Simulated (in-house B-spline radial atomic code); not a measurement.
# Rb⁸⁺: ionisation energy by several methods

Aim: the ionisation energy of Rb⁸⁺ by several methods, each as the difference of two self-consistent energies (Rb⁸⁺ and the next ion, [Ar] 3d10).

Method: scalar-relativistic (X2C), several functionals, spin-polarised; spherical all-electron atom at the radial basis limit. Code: in-house B-spline radial atomic code version 1.

### 1 The atom as given

```
element       : rubidium (Z = 37)
charge        : +8
electrons     : 29
configuration : [Ar] 3d10 4s1
nucleus       : Fermi, rms radius 4.204 fm
```

The outer shells:

[Ar] 3d10 4s1
```
[Ar] core
3d [↑↓][↑↓][↑↓][↑↓][↑↓]
4s [↑ ]
```

Where spins are not typed, each open shell is filled with up spins first.

### 2 HSE06

Settings, as recorded:

```ini
Z = 37
electrons = 29.0
configuration = [Ar] 3d10 4s1
hamiltonian = x2c
method = hse06
spin_polarised = True
nucleus = fermi
rms_radius = 4.2036
mass_number = 85
atomic_mass = 84.91178973604
speed_of_light = 137.035999084
```

### 3 Hartree-Fock

Settings: those of step 2 with these lines changed.

```diff
@@ -4,3 +4,3 @@
 hamiltonian = x2c
-method = hse06
+method = hf
 spin_polarised = True
```

### 4 fractional-occupation HF

Settings: those of step 3 with these lines changed.

```diff
@@ -4,3 +4,3 @@
 hamiltonian = x2c
-method = hf
+method = hf,
 spin_polarised = True
```

### 5 revTPSS

Settings: those of step 4 with these lines changed.

```diff
@@ -4,3 +4,3 @@
 hamiltonian = x2c
-method = hf,
+method = revtpss,revtpss
 spin_polarised = True
```

### 6 LC-ωPBE

Settings: those of step 5 with these lines changed.

```diff
@@ -4,3 +4,3 @@
 hamiltonian = x2c
-method = revtpss,revtpss
+method = lc_wpbe
 spin_polarised = True
```

### 7 exchange-only LDA

Settings: those of step 6 with these lines changed.

```diff
@@ -4,3 +4,3 @@
 hamiltonian = x2c
-method = lc_wpbe
+method = lda,
 spin_polarised = True
```

### 8 TPSS

Settings: those of step 7 with these lines changed.

```diff
@@ -4,3 +4,3 @@
 hamiltonian = x2c
-method = lda,
+method = tpss,tpss
 spin_polarised = True
```

### 9 PBE

Settings: those of step 8 with these lines changed.

```diff
@@ -4,3 +4,3 @@
 hamiltonian = x2c
-method = tpss,tpss
+method = pbe,pbe
 spin_polarised = True
```

### 10 TPSSh

Settings: those of step 9 with these lines changed.

```diff
@@ -4,3 +4,3 @@
 hamiltonian = x2c
-method = pbe,pbe
+method = tpssh
 spin_polarised = True
```

### 11 M06-L

Settings: those of step 10 with these lines changed.

```diff
@@ -4,3 +4,3 @@
 hamiltonian = x2c
-method = tpssh
+method = m06l
 spin_polarised = True
```

Q: The tabulated ionisation energy is 150.628 ± 0.025 eV (measured; NIST Atomic Spectra Database). What does each method give, and which comes nearest?

The runs gave:

| method | rung | total energy (hartree) | ΔSCF (eV) | −ε highest (eV) | ΔSCF less tabulated (eV) |
| --- | --- | --- | --- | --- | --- |
| exchange-only LDA | LDA | -2955.3771 | 151.15 | 143.11 (4s up) | +0.52 |
| PBE | GGA | -2962.0262 | 152.24 | 143.87 (4s up) | +1.61 |
| revTPSS | meta-GGA | -2961.6519 | 151.24 | 143.47 (4s up) | +0.61 |
| TPSS | meta-GGA | -2962.3006 | 151.52 | 143.59 (4s up) | +0.90 |
| M06-L | meta-GGA | -2962.3784 | 149.87 | 143.24 (4s up) | -0.75 |
| TPSSh | global hybrid | -2962.3038 | 151.36 | 144.25 (4s up) | +0.74 |
| HSE06 | range-separated hybrid | -2962.0824 | 151.77 | 145.27 (4s up) | +1.14 |
| LC-ωPBE | range-separated hybrid | -2962.0444 | 152.09 | 149.02 (4s up) | +1.46 |
| Hartree-Fock | Hartree-Fock | -2960.8425 | 149.49 | 149.62 (4s up) | -1.13 |
| fractional-occupation HF | Hartree-Fock | -2960.8425 | 149.49 | 149.62 (4s up) | -1.13 |

The tabulated ionisation energy is 150.628 ± 0.025 eV (measured; NIST Atomic Spectra Database). exchange-only LDA comes nearest (+0.52 eV) and PBE is farthest (+1.61 eV, 1.1 %). Mean absolute error by rung (exchange-only levels left out): GGA 1.61 eV, meta-GGA 0.75 eV, global hybrid 0.74 eV, range-separated hybrid 1.30 eV, Hartree-Fock 1.13 eV. Relativistic terms that these runs lack can be as large as the gaps between close methods, so the nearest may be so by luck. Spin-orbit coupling is left out. For the semilocal functionals minus the highest level recovers only 95 to 96 % of their own ΔSCF value, a mark of self-interaction.

**Sources of the measured values.**

NIST Atomic Spectra Database reports: ionisation energy of Rb⁸⁺ 150.628 ± 0.025 eV.

Timing: 10 timed runs behind this took 0.19 to 0.73 s of wall time each (median 0.33 s), on one thread (processor not recorded).
